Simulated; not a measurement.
# P5C: what a guessed cell relaxes into

The task: take a trial cell of P5C to zero force and stress.

Method: DFT PBE, scalar-relativistic, plane waves, PAW.

### Step 1. The starting structure

It takes space group F-43m (No. 216, cubic). The conventional cell has a = 7.742 Å, b = 7.742 Å, c = 7.742 Å, α = 90.00°, β = 90.00°, γ = 90.00°. P (site symmetry 3m) has 6 P at 2.71 to 2.76 Å as nearest neighbours. P (site symmetry -43m) has 12 P at 3.21 Å and 4 C at 3.35 Å as nearest neighbours. C (site symmetry -43m) is surrounded by 16 P at 3.21 to 3.35 Å.

Coordinates:

```cif
data_structure
_symmetry_space_group_name_H-M 'P 1'
_symmetry_Int_Tables_number 1
_cell_length_a 5.4742
_cell_length_b 5.4742
_cell_length_c 5.4742
_cell_angle_alpha 60.000
_cell_angle_beta 60.000
_cell_angle_gamma 60.000
_cell_volume 115.99
loop_
_atom_site_label
_atom_site_type_symbol
_atom_site_fract_x
_atom_site_fract_y
_atom_site_fract_z
_atom_site_occupancy
P1 P 0.37197 0.87601 0.87601 1
P2 P 0.87601 0.87601 0.87601 1
P3 P 0.25000 0.25000 0.25000 1
P4 P 0.87601 0.87601 0.37197 1
P5 P 0.87601 0.37197 0.87601 1
C1 C 0.50000 0.50000 0.50000 1
```

A structure generator made this guess: species swapped into a database cell of HfNi5 (F-43m, No. 216), with C on the Hf sites and P on the Ni sites. Its size is a rough estimate.

### Step 2. A first look at the guess

Contents of input.yaml:

```yaml
crystal:
  lattice:
    - [0.0, 3.87080907, 3.87080907]
    - [3.87080907, 0.0, 3.87080907]
    - [3.87080907, 3.87080907, 0.0]
  atoms:
    - { symbol: P, position: [0.37197143, 0.87600952, 0.87600952] }
    - { symbol: P, position: [0.87600952, 0.87600952, 0.87600952] }
    - { symbol: P, position: [0.25, 0.25, 0.25] }
    - { symbol: P, position: [0.87600952, 0.87600952, 0.37197143] }
    - { symbol: P, position: [0.87600952, 0.37197143, 0.87600952] }
    - { symbol: C, position: [0.5, 0.5, 0.5] }
basis:
  ecutwfc: 420
kpoints:
  mp_grid: { grid: [4, 4, 4] }
hamiltonian:
  xc: pbe
scf:
  occupations: { method: gaussian, width: 0.1 }
  lower_state_search: "off"
output:
  forces: true
  stress: true
  eigenvalues: true
```

Run with:

```console
> dft run input.yaml --threads 1 --pin off --max-ram 2560MiB --backend cpu --events-out ev --progress --plain --runs-dir out
```

Log (excerpt; [...] marks lines left out):

```text
[...]
SCF converged after 6 iterations
Free energy (F): -4017.768907 eV
[...]
E sigma→0 (E₀):  -4017.751457 eV
Entropy (-TS):   -0.034899 eV (-5.816 meV/atom)
Fermi energy:    5.956134 eV
[...]
--- Forces (eV/Å), atoms counted from 1 ---
  atom   1  P      0.06971617    -0.06971617    -0.06971617
  atom   2  P      0.06971617     0.06971617     0.06971617
  atom   3  P      0.00000000    -0.00000000    -0.00000000
  atom   4  P     -0.06971617    -0.06971617     0.06971617
  atom   5  P     -0.06971617     0.06971617    -0.06971617
  atom   6  C      0.00000000     0.00000000    -0.00000000
[...]
--- Stress (GPa, compression-positive) ---
      -15.775004       0.000000       0.000000
        0.000000     -15.775004      -0.000000
        0.000000      -0.000000     -15.775004
  P = ⅓ Tr σ = -15.7750 GPa (-157.750 kbar)
--- Band table (eV; the first three rows and the last of 8) ---
  k-point 0: bands = ["-7.7391", "-3.0687", "-2.4286", "-2.3245", "-2.3245", "-2.3245", "-0.7224", "1.3141", "1.3141", "1.3141", "3.5233", "3.5233", "4.2828", "4.2828", "4.2828", "7.3251", "7.3251", "7.3251", "9.5773", "9.5773", "9.5773"]
[...]
```

It took 2.1 s on 1 thread of Arm Neoverse V1, shared host; peak memory 0.3 GiB.

Read-out: pressure -15.8 GPa, largest force 0.12 eV/Å, gap on this mesh none (metal). A guess like this is first relaxed loosely on the coarse mesh.

### Step 3. Spin check on a coarse mesh

input.yaml, as its differences from that of step 2:

```diff
@@ -11,3 +11,3 @@
     - { symbol: P, position: [0.87600952, 0.37197143, 0.87600952] }
-    - { symbol: C, position: [0.5, 0.5, 0.5] }
+    - { symbol: C, position: [0.5, 0.5, 0.5], spin: 1.0 }
 basis:
@@ -25 +25,4 @@
   eigenvalues: true
+  populations: true
+magnetization:
+  spin_polarized: true
```

Run with:

```console
> dft run input.yaml --threads 1 --pin off --max-ram 2560MiB --backend cpu --events-out ev --progress --plain --runs-dir out
```

Log (excerpt; [...] marks lines left out):

```text
[...]
SCF converged after 16 iterations
Magnetization: 0.9950 μB (14.9975 up, 14.0025 down)
Absolute magnetization: 1.2647 μB (∫|ρ↑−ρ↓|, with the PAW one-centre terms)
Spin contamination: 0.1888 ħ² per cell (⟨S²⟩ above its minimum at these occupations)
Per-site moments (μB) at R_I (Å): [(-0.01837931956523911, 1.1199252194374327), (-0.018379319565239107, 1.1199252194374327), (-0.008787847072563719, 1.3229603551314626), (-0.018379319565239166, 1.1199252194374327), (-0.018379319565239197, 1.1199252194374327), (1.0110486795051261, [...]
Free energy (F): -4017.845198 eV
[...]
E sigma→0 (E₀):  -4017.833919 eV
Entropy (-TS):   -0.022558 eV (-3.760 meV/atom)
Fermi energy:    5.910720 eV
[...]
--- Forces (eV/Å), atoms counted from 1 ---
  atom   1  P      0.12168770    -0.12168770    -0.12168770
  atom   2  P      0.12168770     0.12168770     0.12168770
[...]
  atom   4  P     -0.12168770    -0.12168770     0.12168770
  atom   5  P     -0.12168770     0.12168770    -0.12168770
  atom   6  C     -0.00000000     0.00000000     0.00000000
[...]
--- Stress (GPa, compression-positive) ---
      -15.001457       0.000000       0.000000
        0.000000     -15.001457       0.000000
        0.000000       0.000000     -15.001457
  P = ⅓ Tr σ = -15.0015 GPa (-150.015 kbar)
--- Band table (eV; the first three rows and the last of 16) ---
  k-point 0 ↑: bands = ["-7.7464", "-3.2400", "-2.7675", "-2.3024", "-2.3024", "-2.3024", "-0.7342", "1.3057", "1.3057", "1.3057", "3.5411", "3.5411", "4.0537", "4.0537", "4.0537", "7.0920", "7.0920", "7.0920", "9.6042", "9.6042", "9.6042"]
[...]
--- Löwdin populations: 6 sites ---
  site symbol       q [e]    m [muB]
     0      P      4.8791    -0.0348
     1      P      4.8791    -0.0348
     2      P      4.8885    -0.0192
     3      P      4.8791    -0.0348
     4      P      4.8791    -0.0348
     5      C      4.2636     1.1411
  spilling = 0.011430 (of n_electrons = 29.000000)
```

It took 7.3 s on 1 thread of Arm Neoverse V1, shared host; peak memory 0.33 GiB.

Per atom:

```csv
atom,moment in the atom's sphere (μB),Löwdin electrons
P1,-0.02,4.88
P2,-0.02,4.88
P3,-0.01,4.89
P4,-0.02,4.88
P5,-0.02,4.88
C6,1.01,4.26
```

The Löwdin counts miss 0.33 of the 29 electrons, which the atomic orbitals do not span, so they are no charges.

The same cell is solved with trial moments on C. The largest site moment that stays is 1.01 μB and the cell's total 0.99 μB. 

### Step 4. Coarse relaxation

input.yaml, as its differences from that of step 3:

```diff
@@ -28 +28,6 @@
   spin_polarized: true
+relax:
+  adjacent_minimum: "off"
+  f_tol: 0.04
+  max_steps: 70
+  cell: { stress_tol: 0.4 }
```

Run with:

```console
> dft run input.yaml --threads 1 --pin off --max-ram 2560MiB --backend cpu --events-out ev --progress --plain --runs-dir out
```

Log:

```text
Warning: RAYON_NUM_THREADS=1 ignored (pool sized by the plan → 1); use --threads N
Engine: dft, aarch64-unknown-linux-gnu
Pseudopotentials: kind: paw
Pseudopotential: P, paw, valence charge 5, recommended cutoff 420 eV (normal), P.paw
Pseudopotential: C, paw, valence charge 4, recommended cutoff 420 eV (normal), C.paw
Functional definition: PBE
  parameter kappa = 0.804
  parameter beta = 0.06672455060314922
  exchange = pbe_x(kappa = kappa, mu = beta*pi^2/3)
  correlation = pbe_c(beta = beta)
Crystal: 6 atoms, lattice volume = 115.994 Å³
Basis set: ecut = 420 eV, 2229 PW (Γ), exchange–correlation on 80×80×80 points (8 copies of the dense FFT grid, shifted against one another)
Bands: 21, of which v1, the nominal top of the filled ones, is band 15 counted from 1 (14 counted from 0)
Symmetry: 24 space group operations
Space group: F-43m (ITA 216), of the structure as read, at distance tolerance 4.9e-5 Å
Magnetic group: BNS 216.74 (UNI 1576), of the structure as read, at distance tolerance 4.9e-5 Å
k-points: 8 of 64 (time reversal used)
Non-local potential: P, projectors of the file, l = 0: 2, l = 1: 2, l = 2: 2
Non-local potential: C, projectors of the file, l = 0: 2, l = 1: 2, l = 2: 1
PAW form: soft (Blöchl's): semilocal exchange-correlation on the pseudo side does not see the compensation charge
PAW one-centre angular grid: P, 110 points (default); XC on 64 Gauss nodes
PAW one-centre angular grid: C, 110 points (default); XC on 64 Gauss nodes
Starting moments: Σ|m| = 1 μB on 1 of 6 sites
Initial wavefunctions: pseudopotential atomic-orbital guess
Functional: x = pbe(κ = 0.804, μ = 0.2195149727645171), c = pbe(β = 0.06672455060314922)
SCF iter   1: F=—  HF=-4018.008321 eV  |F-HF|=—  |Δ(HF+E_count)|=         —  Δρ=1.31e-2 (↑1.31e-2 ↓9.26e-3)  dr2=1.20e0  dr2_m=1.96e-2  M=1.037 μB ∫|m|=1.242 μB  β_m=1.00  ethr=3.10e-3  ⟨swp⟩=8.3  Hψ=2035  notcnv=0
preconditioner: auto → Kerker (q_TF=auto, 2.165 Å⁻¹)  [metal: Δε(μ)=0.014 eV  Ē_g=6.764 eV  σ=0.100 eV  W_gap=0.08  n_scr=14 (ndim 8)  ℏωp=18.6 eV  f_vac=0.000  D(μ)=2.80/eV (n_scr^D=14)]
spin=Collinear: Kerker preconditioning applied to the charge; magnetization (m = ρ↑ − ρ↓) channel mixes plain (no charge-response kernel on spin).
SCF iter   2: F=—  HF=-4017.880434 eV  |F-HF|=—  |Δ(HF+E_count)|=   1.28e-1  Δρ=6.07e-3 (↑6.07e-3 ↓5.52e-3)  dr2=1.84e-1  dr2_m=3.96e-4  M=0.965 μB ∫|m|=1.199 μB  β_m=1.00  ethr=3.10e-3  ⟨swp⟩=1.6  Hψ=490  notcnv=0  defer=2
SCF iter   3: F=—  HF=-4017.860586 eV  |F-HF|=—  |Δ(HF+E_count)|=   1.98e-2  Δρ=4.00e-3 (↑4.00e-3 ↓3.92e-3)  dr2=8.01e-2  dr2_m=7.71e-5  M=0.962 μB ∫|m|=1.216 μB  β_m=1.00  ethr=6.36e-4  ⟨swp⟩=1.4  Hψ=348  notcnv=0  defer=9
SCF iter   4: F=—  HF=-4017.843887 eV  |F-HF|=—  |Δ(HF+E_count)|=   1.67e-2  Δρ=1.39e-3 (↑1.39e-3 ↓1.13e-3)  dr2=1.21e-2  dr2_m=1.70e-4  M=0.965 μB ∫|m|=1.235 μB  β_m=1.00  ethr=2.76e-4  ⟨swp⟩=2.8  Hψ=614  notcnv=0  defer=9
SCF iter   5: F=—  HF=-4017.843385 eV  |F-HF|=—  |Δ(HF+E_count)|=   5.02e-4  Δρ=4.03e-4 (↑3.29e-4 ↓4.03e-4)  dr2=5.71e-4  dr2_m=1.36e-5  M=0.970 μB ∫|m|=1.238 μB  β_m=1.00  ethr=4.17e-5  ⟨swp⟩=2.7  Hψ=532  notcnv=0  defer=9
SCF iter   6: F=—  HF=-4017.844158 eV  |F-HF|=—  |Δ(HF+E_count)|=   7.73e-4  Δρ=3.38e-4 (↑3.38e-4 ↓2.43e-4)  dr2=1.67e-4  dr2_m=3.40e-5  M=0.978 μB ∫|m|=1.247 μB  β_m=1.00  ethr=1.97e-6  ⟨swp⟩=2.5  Hψ=546  notcnv=0  defer=10
SCF iter   7: F=—  HF=-4017.844657 eV  |F-HF|=—  |Δ(HF+E_count)|=   4.99e-4  Δρ=1.66e-4 (↑1.40e-4 ↓1.66e-4)  dr2=2.15e-4  dr2_m=1.35e-6  M=0.980 μB ∫|m|=1.249 μB  β_m=1.00  ethr=5.78e-7  ⟨swp⟩=2.0  Hψ=561  notcnv=0  defer=10
SCF iter   8: F=—  HF=-4017.844902 eV  |F-HF|=—  |Δ(HF+E_count)|=   2.45e-4  Δρ=1.09e-4 (↑1.09e-4 ↓9.52e-5)  dr2=4.48e-6  dr2_m=1.04e-5  M=0.986 μB ∫|m|=1.254 μB  β_m=1.00  ethr=5.78e-7  ⟨swp⟩=1.8  Hψ=337  notcnv=0  defer=10
SCF iter   9: F=—  HF=-4017.845032 eV  |F-HF|=—  |Δ(HF+E_count)|=   1.30e-4  Δρ=7.59e-5 (↑7.59e-5 ↓5.06e-5)  dr2=2.35e-6  dr2_m=4.14e-6  M=0.989 μB ∫|m|=1.257 μB  β_m=1.00  ethr=1.54e-8  ⟨swp⟩=2.8  Hψ=599  notcnv=0  defer=15
SCF iter  10: F=—  HF=-4017.845107 eV  |F-HF|=—  |Δ(HF+E_count)|=   7.47e-5  Δρ=4.65e-5 (↑4.65e-5 ↓3.35e-5)  dr2=5.52e-7  dr2_m=1.67e-6  M=0.991 μB ∫|m|=1.259 μB  β_m=0.30  ethr=8.10e-9  ⟨swp⟩=2.0  Hψ=510  notcnv=0  defer=15
Mixer restart at iter 10: flushing history
spin-set hold released at iteration 10 (site moments contracting): the magnetisation degrees of freedom join the quasi-Newton model from the next iteration; the mixer history was flushed
SCF iter  11: F=—  HF=-4017.845150 eV  |F-HF|=—  |Δ(HF+E_count)|=   4.34e-5  Δρ=4.70e-5 (↑4.70e-5 ↓3.12e-5)  dr2=7.31e-7  dr2_m=1.59e-6  M=0.991 μB ∫|m|=1.260 μB  β_m=0.65  ethr=1.90e-9  ⟨swp⟩=2.0  Hψ=507  notcnv=0  defer=15
SCF iter  12: F=—  HF=-4017.845197 eV  |F-HF|=—  |Δ(HF+E_count)|=   4.61e-5  Δρ=2.70e-5 (↑9.56e-6 ↓2.70e-5)  dr2=1.47e-6  dr2_m=3.02e-7  M=0.993 μB ∫|m|=1.262 μB  β_m=0.67  ethr=1.90e-9  ⟨swp⟩=2.1  Hψ=563  notcnv=0  defer=15
SCF iter  13: F=—  HF=-4017.845197 eV  |F-HF|=—  |Δ(HF+E_count)|=   3.47e-7  Δρ=3.26e-5 (↑3.26e-5 ↓1.46e-5)  dr2=9.51e-7  dr2_m=5.70e-7  M=0.994 μB ∫|m|=1.263 μB  β_m=0.83  ethr=1.90e-9  ⟨swp⟩=2.0  Hψ=485  notcnv=0  defer=15
SCF iter  14: F=—  HF=-4017.845198 eV  |F-HF|=—  |Δ(HF+E_count)|=   7.22e-7  Δρ=1.28e-5 (↑1.28e-5 ↓5.18e-6)  dr2=1.46e-7  dr2_m=8.41e-8  M=0.994 μB ∫|m|=1.264 μB  β_m=0.92  ethr=1.90e-9  ⟨swp⟩=2.2  Hψ=450  notcnv=0  defer=15
iter 15 did not close the SCF: its close was put off for a magnetic moment that had not settled (scf_convergence_deferred on its scf_iter line)
SCF iter  15: F=-4017.845198 eV  HF=-4017.845198 eV  |F-HF|=6.73e-8  |Δ(HF+E_count)|=   1.27e-7  Δρ=3.15e-6 (↑2.22e-6 ↓3.15e-6)  dr2=7.72e-8  dr2_m=2.55e-9  M=0.995 μB ∫|m|=1.264 μB  β_m=0.71  ethr=3.45e-10  ⟨swp⟩=9.4  Hψ=1586  notcnv=0
SCF iter  16: F=-4017.845198 eV  HF=-4017.845198 eV  |F-HF|=1.60e-10  |Δ(HF+E_count)|=   5.66e-9  Δρ=5.97e-7 (↑4.29e-7 ↓5.97e-7)  dr2=7.29e-10  dr2_m=2.35e-10  M=0.995 μB ∫|m|=1.264 μB  ethr=2.66e-10  ⟨swp⟩=2.5  Hψ=1055  notcnv=0
SCF 1 converged in 16 iterations: F = -4017.845198 eV  dr2 = 7.29e-10
relax step   1: F+E_penalty+E_count = -4017.84519772 eV  Δ(F+E_penalty+E_count) = +0.000e0 eV  max|allowed force component| = 1.217e-1 eV/Å  Δτ_max = 0.0000 Å  P = -15.001 GPa  Ω = 115.994 Å³  (16 SCF iters, dr2 threshold 1.00e-7 eV, accepted)
[... 20 lines left out ...]
relax step   2: F+E_penalty+E_count = -4019.23227048 eV  Δ(F+E_penalty+E_count) = -1.387e0 eV  max|allowed force component| = 1.869e-2 eV/Å  Δτ_max = 0.0027 Å  P = -11.775 GPa  Ω = 99.844 Å³  energy of the carried Pulay correction = +5.845e-3 eV  (10 SCF iters, dr2 threshold 6.00e-7 eV, accepted)
[... 29 lines left out ...]
relax step   3: F+E_penalty+E_count = -4019.94959433 eV  Δ(F+E_penalty+E_count) = -7.173e-1 eV  max|allowed force component| = 5.388e-2 eV/Å  Δτ_max = 0.0110 Å  P = -2.417 GPa  Ω = 85.244 Å³  energy of the carried Pulay correction = +1.194e-2 eV  (17 SCF iters, dr2 threshold 6.00e-7 eV, accepted)
[... 21 lines left out ...]
relax step   4: F+E_penalty+E_count = -4019.96826229 eV  Δ(F+E_penalty+E_count) = -1.867e-2 eV  max|allowed force component| = 1.674e-3 eV/Å  Δτ_max = 0.0118 Å  P = +1.048 GPa  Ω = 82.014 Å³  energy of the carried Pulay correction = +1.341e-2 eV  (10 SCF iters, dr2 threshold 6.00e-7 eV, accepted)
[... 19 lines left out ...]
relax step   5: F+E_penalty+E_count = -4019.97079822 eV  Δ(F+E_penalty+E_count) = -2.536e-3 eV  max|allowed force component| = 9.357e-3 eV/Å  Δτ_max = 0.0011 Å  P = +0.023 GPa  Ω = 82.912 Å³  energy of the carried Pulay correction = +1.300e-2 eV  (9 SCF iters, dr2 threshold 6.00e-7 eV, accepted)
[... 12 lines left out ...]
relax step   6: F+E_penalty+E_count = -4019.96676933 eV  Δ(F+E_penalty+E_count) = +4.029e-3 eV  max|allowed force component| = 9.405e-3 eV/Å  Δτ_max = 0.0000 Å  P = -0.043 GPa  Ω = 82.912 Å³  stress off target by 4.31e-2 GPa  SCF on the basis re-selected at this cell (its energy is not comparable with the rows above)  (6 SCF iters)
basis re-selected at this cell: Δ(F+E_penalty+E_count) = +4.029e-3 eV, ΔP = -0.066 GPa vs the last step (what re-selecting the basis moved, of the pressure what is left beyond the Pulay correction that the steps carried, after the strain that the cell walked since its last selection, with what the two solves' SCF thresholds leave and, on support functions, any second-order correction that the steps lacked; it is no measure of the basis error at this ecutwfc). The dense FFT grid was sized anew with the basis: this SCF ran on 36×36×36 points, the steps before it on 40×40×40, so part of this shift can come from that change (see relax.cell in the input reference). This SCF's stress stands 4.31e-2 GPa from its target on what of the cell is left free (relax.cell.stress_tol is 4.00e-1 GPa) and its largest allowed force component is 9.41e-3 eV/Å (relax.f_tol is 4.00e-2 eV/Å): within both
SCF converged after 6 iterations
Magnetization: -0.0000 μB (14.5000 up, 14.5000 down)
Absolute magnetization: 0.0000 μB (∫|ρ↑−ρ↓|, with the PAW one-centre terms)
Spin contamination: 0.0000 ħ² per cell (⟨S²⟩ above its minimum at these occupations)
Per-site moments (μB) at R_I (Å): [(3.998120699353384e-8, 1.0062284698564203), (3.998120697312891e-8, 1.0062284698564203), (5.115115566040351e-7, 1.1840905347619757), (3.998120698420437e-8, 1.0062284698564203), (3.998120699212701e-8, 1.0062284698564203), (-3.033354711455365e-5, 1.1833936314213542)]
Free energy (F): -4019.966769 eV
Harris-Foulkes:  -4019.966769 eV  (|F-HF|=1.52e-9)
Internal energy: -4019.947859 eV  (E = F + TS)
E sigma→0 (E₀):  -4019.957314 eV
Entropy (-TS):   -0.018910 eV (-3.152 meV/atom)
Fermi energy:    10.277124 eV
--- Per-component energies (eV) ---
  E_band       = 111.857021
  E_kinetic    = 425.400009
  E_local      = -183.819351  (includes V_loc(G=0)·N_el)
  E_nonlocal   = 195.889549
  E_hartree    = 37.426707
  E_xc         = -351.958264
  E_vxc        = -359.355205  (∫ρ·V_xc dr)
  E_paw        = -2943.061036  (= ΣΔE_a)
  E_vpaw       = -41.111294  (= ΣTr[D̂ρ^β])
  E_aug_tail   = 0.000020  (compensation charges beyond the density's cutoff)
  E_ewald      = -1199.825492
  E_smearing   = -0.018910  (= −TS)
  E_closure    = 0.000000  (closes the sum)
  Σ components = -4019.966769   (vs F -4019.966769, Δ=0.00e0)
--- Forces (eV/Å), atoms counted from 1 ---
  atom   1  P     -0.00940507     0.00940507     0.00940507
  atom   2  P     -0.00940507    -0.00940507    -0.00940507
  atom   3  P     -0.00000000     0.00000000     0.00000000
  atom   4  P      0.00940507     0.00940507    -0.00940507
  atom   5  P      0.00940507    -0.00940507     0.00940507
  atom   6  C      0.00000000     0.00000000    -0.00000000
  max |Σ_I F_I| component: 3.76e-17 eV/Å
--- Stress (GPa, compression-positive) ---
       -0.043138       0.000000       0.000000
        0.000000      -0.043138       0.000000
        0.000000       0.000000      -0.043138
  P = ⅓ Tr σ = -0.0431 GPa (-0.431 kbar)
--- Band table (eV; the first three rows and the last of 16) ---
  k-point 0 ↑: bands = ["-6.3437", "0.5045", "1.0417", "1.9018", "1.9018", "1.9018", "2.7546", "3.7140", "3.7140", "3.7140", "6.7270", "6.7270", "7.5269", "7.5269", "7.5269", "12.6133", "12.6133", "12.6133", "15.8660", "15.8660", "15.8660"]
  k-point 1 ↑: bands = ["-5.8653", "-1.5625", "0.3279", "1.4760", "1.4760", "2.0306", "3.2971", "4.1903", "4.1903", "6.1034", "6.1034", "6.6383", "9.1795", "9.8367", "9.8367", "10.2735", "11.5814", "11.5814", "14.0111", "14.0111", "15.5003"]
  k-point 2 ↑: bands = ["-4.9382", "-3.3906", "0.0743", "1.2182", "1.2182", "1.5068", "3.9476", "3.9476", "4.9904", "7.5929", "8.2961", "8.2961", "8.4839", "8.4839", "10.8939", "11.2222", "11.9502", "12.0016", "12.0016", "13.5807", "13.5807"]
  k-point 7 ↓: bands = ["-3.7796", "-3.7665", "-1.6773", "-0.9880", "2.3258", "2.3268", "4.0161", "4.3593", "7.8245", "8.0918", "8.5363", "8.6480", "8.9522", "9.1330", "10.1280", "10.2155", "12.1686", "12.3658", "12.7932", "12.9915", "13.3655"]
--- Relaxed structure (5 steps of the walk, 5 accepted, 1 SCFs on fresh bases) ---
  F+E_penalty+E_count = -4019.96676933 eV   max|allowed force component| = 9.405e-3 eV/Å   (the final SCF, on the basis selected at the relaxed cell)
  cell:  # Å, volume = 82.9122 Å³
    - [-1.8853146496236483e-33, 3.4609568221039457, 3.4609568221039457]
    - [3.4609568221039457, 2.292788648678015e-34, 3.4609568221039457]
    - [3.4609568221039457, 3.4609568221039457, 3.3118642990844727e-34]
  atoms:
    - { symbol: P, position: [0.3762142570126791, 0.8745952476624405, 0.8745952476624405] }
    - { symbol: P, position: [0.8745952476624405, 0.8745952476624405, 0.8745952476624405] }
    - { symbol: P, position: [0.25, 0.25, 0.25] }
    - { symbol: P, position: [0.8745952476624405, 0.8745952476624405, 0.3762142570126791] }
    - { symbol: P, position: [0.8745952476624405, 0.3762142570126791, 0.8745952476624405] }
    - { symbol: C, position: [0.5, 0.5, 0.5] }
--- Löwdin populations: 6 sites ---
  site symbol       q [e]    m [muB]
     0      P      4.7561     0.0000
     1      P      4.7561     0.0000
     2      P      4.8636     0.0000
     3      P      4.7561     0.0000
     4      P      4.7561     0.0000
     5      C      4.4631    -0.0000
  spilling = 0.022379 (of n_electrons = 29.000000)
```

Wall time 41 s (1 thread of Arm Neoverse V1, shared host); peak memory 0.34 GiB.

The steps of the relaxation:

```
step  E - E(step 1) (eV/cell)  largest force component (eV/Å)  pressure (GPa)  volume (Å³)
   1                   0.0000                          0.1217          -15.00       115.99
   2                  -1.3871                          0.0187          -11.78        99.84
   3                  -2.1044                          0.0539           -2.42        85.24
   4                  -2.1231                          0.0017            1.05        82.01
   5                  -2.1256                          0.0094            0.02        82.91
   6                  -2.1216                          0.0094           -0.04        82.91
```

Step 1 is the start. Step 6 repeats the geometry before it on a plane-wave basis chosen anew for that cell, so its energy need not be comparable with the rows above.

Lengths and angles in the start's conventional setting:

|  | before | after | change |
| --- | --- | --- | --- |
| a (Å) | 7.742 | 6.922 | -10.6 % |
| b (Å) | 7.742 | 6.922 | -10.6 % |
| c (Å) | 7.742 | 6.922 | -10.6 % |
| volume (Å³/atom) | 19.33 | 13.82 | -28.5 % |
| shortest distance (Å) | 2.715 | 2.439 | -10.2 % |
| space group (0.01 Å) | F-43m | F-43m | same |

Forces and stress were held to the start's 24 operations: a distortion of lower symmetry was not tested.

By site:

```csv
atom,Löwdin electrons
P1,4.76
P2,4.76
P3,4.86
P4,4.76
P5,4.76
C6,4.46
```

The Löwdin counts miss 0.65 of the 29 electrons, which the atomic orbitals do not span, so they are no charges.

(Part 1 of 2 ends here.)
